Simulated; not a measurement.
# GeH2 (singlet): one geometry, many settings at distance Ge1–H3 = 3.443 Å, part 2 of 2

Gaussian basis; the settings change from run to run.

## Step 8: MRCISD+Q(relaxed)(4,2)/cc-pVDZ

Contents of in.yaml:

```yaml
crystal:
  periodic: [false, false, false]
  atoms:
    - {symbol: Ge, position_ang: [0.000000, -0.047817, -0.017750]}
    - {symbol: H, position_ang: [0.000000, 1.073033, -1.151238]}
    - {symbol: H, position_ang: [0.000000, 2.373052, 2.430441]}
basis:
  gaussian: {orbitals: cc-pVDZ}
hamiltonian: {pseudopotentials: {relativity: scalar}}
correlation: {method: fic_mrcisd_q_relaxed, electrons: outside_noble_gas, active_space: {window: {electrons: 4, orbitals: 2}}}
scf: {lower_state_search: full}
```

Started as:

```bash
$ dft run in.yaml --threads 1 --pin off --events-out ev --progress --plain --max-ram 2393MiB
```

Output:

```text
Functional definition: HF
  name "HF"
  cite "Fock, Z. Phys. 61, 126 (1930) doi:10.1007/BF01340294"
  parent pbe
  exchange = exact_x
  correlation = 0
418 factors; integrals over basis functions are off by at most 8.9e-4 eV
mean field evaluation 1: about -56962.3259 eV, gradient 1.4e1 eV
mean field evaluation 2: about -56962.3265 eV, gradient 1.4e1 eV
mean field evaluation 4: about -56964.2558 eV, gradient 1.4e0 eV
mean field evaluation 8: about -56964.2766 eV, gradient 2.9e-4 eV
mean field evaluation 16: about -56958.4557 eV, gradient 3.9e0 eV
mean field evaluation 32: about -56958.4557 eV, gradient 3.9e0 eV
mean field -56964.27660572 eV, -2093.3985534868 hartree, gradient 3.4e-6 eV, S^2 0.000000; 3 other end points of the search recorded, 0 dependent functions left out; unrestricted orbitals would lower it
reference -56964.27660572 eV, -2093.3985534868 hartree; 17, 17 occupied and 20, 20 virtual orbitals, 418 factors
state -56964.27660572 eV, -2093.3985534868 hartree
contracted CI cycle   1: correlation 0.00000000 eV, 0.0000000000 hartree, residual 1.11e1 eV
contracted CI cycle   2: correlation -3.22207224 eV, -0.1184089708 hartree, residual 3.06e0 eV
contracted CI cycle   3: correlation -3.73294078 eV, -0.1371830434 hartree, residual 1.93e0 eV
contracted CI cycle   4: correlation -3.86963144 eV, -0.1422063327 hartree, residual 8.20e-1 eV
contracted CI cycle   5: correlation -3.89333925 eV, -0.1430775784 hartree, residual 2.86e-1 eV
contracted CI cycle   6: correlation -3.89604298 eV, -0.1431769386 hartree, residual 9.10e-2 eV
contracted CI cycle   7: correlation -3.89631952 eV, -0.1431871015 hartree, residual 3.40e-2 eV
contracted CI cycle   8: correlation -3.89637004 eV, -0.1431889579 hartree, residual 2.10e-2 eV
contracted CI cycle   9: correlation -3.89638419 eV, -0.1431894779 hartree, residual 8.92e-3 eV
contracted CI cycle  10: correlation -3.89638617 eV, -0.1431895505 hartree, residual 3.23e-3 eV
contracted CI cycle  11: correlation -3.89638641 eV, -0.1431895596 hartree, residual 1.15e-3 eV
contracted CI cycle  12: correlation -3.89638644 eV, -0.1431895607 hartree, residual 4.61e-4 eV
state -56964.27660572 eV, -2093.3985534868 hartree; corrected -56969.50548955 eV, -2093.5907114230 hartree
WARN: 2 active orbitals are nearly empty or full. The corrections depend on them more than the energy does, and are more stable in an active space without them
Total energy: -56969.50548955 eV, -2093.5907114230 hartree
Relativity: scalar
```

Wall time 1.1 s (1 thread of Intel Xeon Platinum 8488C, shared host).

From the report: 1 determinant; active occupations 2.00, 2.00. The report marks this result as in doubt.

## Step 9: CCSD on RHF/6-31G*

Contents of in.yaml:

```yaml
crystal:
  periodic: [false, false, false]
  atoms:
    - {symbol: Ge, position_ang: [0.000000, -0.047817, -0.017750]}
    - {symbol: H, position_ang: [0.000000, 1.073033, -1.151238]}
    - {symbol: H, position_ang: [0.000000, 2.373052, 2.430441]}
basis:
  gaussian: {orbitals: "6-31G*"}
magnetization: {spin_polarized: false}
correlation: {method: ccsd, electrons: valence}
```

The command is unchanged.

Output:

```text
Functional definition: HF
  name "HF"
  cite "Fock, Z. Phys. 61, 126 (1930) doi:10.1007/BF01340294"
  parent pbe
  exchange = exact_x
  correlation = 0
375 factors; integrals over basis functions are off by at most 4.4e-4 eV
mean field evaluation 1: about -56489.5123 eV, gradient 1.4e1 eV
mean field evaluation 2: about -56489.5122 eV, gradient 1.4e1 eV
mean field evaluation 4: about -56491.4157 eV, gradient 2.0e0 eV
mean field evaluation 8: about -56491.4370 eV, gradient 6.3e-4 eV
mean field evaluation 16: about -56491.4379 eV, gradient 1.7e-1 eV
mean field evaluation 32: about -56491.4362 eV, gradient 3.1e-1 eV
mean field evaluation 64: about -56488.4883 eV, gradient 1.0e0 eV
mean field evaluation 96: about -56488.4886 eV, gradient 1.0e0 eV
mean field -56491.43698400 eV, -2076.0220178906 hartree, gradient 2.9e-6 eV, S^2 0.000000; 1 other end points of the search recorded, 0 dependent functions left out; unrestricted orbitals would lower it
unrestricted determinant -56493.71251792 eV, -2076.1056422200 hartree, S^2 0.9726
9 core orbitals not correlated: weight in the atoms' cores, before any rotation towards them, 1.000 or more for the frozen orbitals, at most 0.000 for the correlated occupied ones
reference -56491.43698400 eV, -2076.0220178906 hartree; 8, 8 occupied and 22, 22 virtual orbitals, 375 factors
second order -7.22681550 eV of doubles, -0.00000000 eV of singles
cycle   1  -7.03206922 eV  change   -4.0e-1 eV  update   1.5e-1
cycle   2  -7.57978226 eV  change   -5.5e-1 eV  update   1.1e-1
cycle   3  -7.84157637 eV  change   -2.6e-1 eV  update   8.8e-2
cycle   4  -8.03071767 eV  change   -1.9e-1 eV  update   6.7e-2
cycle   5  -8.50525519 eV  change   -4.7e-1 eV  update   5.0e-2
cycle   6  -8.42036495 eV  change    8.5e-2 eV  update   9.4e-3
cycle   7  -8.43546186 eV  change   -1.5e-2 eV  update   9.6e-3
cycle   8  -8.46035106 eV  change   -2.5e-2 eV  update   5.6e-3
cycle   9  -8.46403924 eV  change   -3.7e-3 eV  update   8.1e-4
cycle  10  -8.46102949 eV  change    3.0e-3 eV  update   8.1e-4
cycle  11  -8.46152942 eV  change   -5.0e-4 eV  update   1.5e-4
cycle  12  -8.46117638 eV  change    3.5e-4 eV  update   5.3e-5
cycle  13  -8.46135479 eV  change   -1.8e-4 eV  update   3.2e-5
cycle  14  -8.46133201 eV  change    2.3e-5 eV  update   6.0e-6
cycle  15  -8.46133303 eV  change   -1.0e-6 eV  update   1.6e-6
cycle  16  -8.46133194 eV  change    1.1e-6 eV  update   7.3e-7
WARN: these amplitudes may be one of several solutions (largest doubles amplitude 0.62, level shift 3.02 eV)
Total energy: -56499.89831594 eV, -2076.3329661042 hartree
```

It took 1.1 s on 1 thread of Intel Xeon Platinum 8488C, shared host.

From the report: correlation -8.4613 eV; T1 0.060; largest double amplitude 0.62. The report flags that the cluster equations may have other roots.

## Step 10: MP2 on RHF/cc-pVDZ

Edit in.yaml of step 9 so:

```diff
@@ -7,4 +7,5 @@
 basis:
-  gaussian: {orbitals: "6-31G*"}
+  gaussian: {orbitals: cc-pVDZ}
 magnetization: {spin_polarized: false}
-correlation: {method: ccsd, electrons: valence}
+correlation: {method: mp2, electrons: valence}
+scf: {lower_state_search: off}
```

Same command.

Output:

```text
Functional definition: HF
  name "HF"
  cite "Fock, Z. Phys. 61, 126 (1930) doi:10.1007/BF01340294"
  parent pbe
  exchange = exact_x
  correlation = 0
these checks for a lower state are left out or cut short: stability, starts, cluster_reference, orbital_swaps, neighbouring_geometries, increment
418 factors; integrals over basis functions are off by at most 8.9e-4 eV
mean field evaluation 1: about -56496.5838 eV, gradient 1.4e1 eV
mean field evaluation 2: about -56496.5841 eV, gradient 1.4e1 eV
mean field evaluation 4: about -56498.4992 eV, gradient 1.4e0 eV
mean field evaluation 8: about -56498.5198 eV, gradient 2.9e-4 eV
mean field -56498.51982866 eV, -2076.2823076311 hartree, gradient 4.0e-6 eV, S^2 0.000000; 0 other end points of the search recorded, 0 dependent functions left out
9 core orbitals not correlated: weight in the atoms' cores, before any rotation towards them, 1.000 or more for the frozen orbitals, at most 0.000 for the correlated occupied ones
reference -56498.51982866 eV, -2076.2823076311 hartree; 8, 8 occupied and 20, 20 virtual orbitals, 418 factors
second order -3.23336122 eV of doubles, -0.00000000 eV of singles
Total energy: -56501.75318988 eV, -2076.4011314644 hartree
Checks for a lower state left out: stability, starts, cluster_reference, orbital_swaps, neighbouring_geometries, increment
```

Wall time 0.27 s (1 thread of Intel Xeon Platinum 8488C, shared host).

## Step 11: All runs side by side

 † marks a result that the program doubts.

```
                                            level         correlated  functions  energy (eV)    time
                              BCCD on UHF/cc-pVDZ            valence         37  -56503.4400   4.8 s
                             CCSD on UHF/STO-3G †  outside noble gas         20  -55857.4262  0.27 s
                                       HF/cc-pVTZ                            71  -56500.5879  0.48 s
                             CCSD on RHF/STO-3G †            valence         20  -55857.4639  0.33 s
                        BCCD on RHF/aug-cc-pVDZ †  outside noble gas         54  -56503.0637   4.4 s
                            NEVPT4(SD)(4,4)/6-31G            valence         33  -56497.4635  0.72 s
MRCISD+Q(relaxed)(4,2)/cc-pVDZ (relativity set) †  outside noble gas         37  -56969.5055   1.1 s
                             CCSD on RHF/6-31G* †            valence         39  -56499.8983   1.1 s
                               MP2 on RHF/cc-pVDZ            valence         37  -56501.7532  0.27 s
```

## Step 12: Summary of results

What follows sums up all 2 parts.

```
quantity                         value
    runs                             9
quickest  CCSD on UHF/STO-3G †, 0.27 s
 slowest    BCCD on UHF/cc-pVDZ, 4.8 s
```

Total energies in different bases, with other cores or another treatment of relativity can't be set against each other. BCCD on UHF/cc-pVDZ took 18 times as long as CCSD on UHF/STO-3G †; the jobs differ in more than the method.
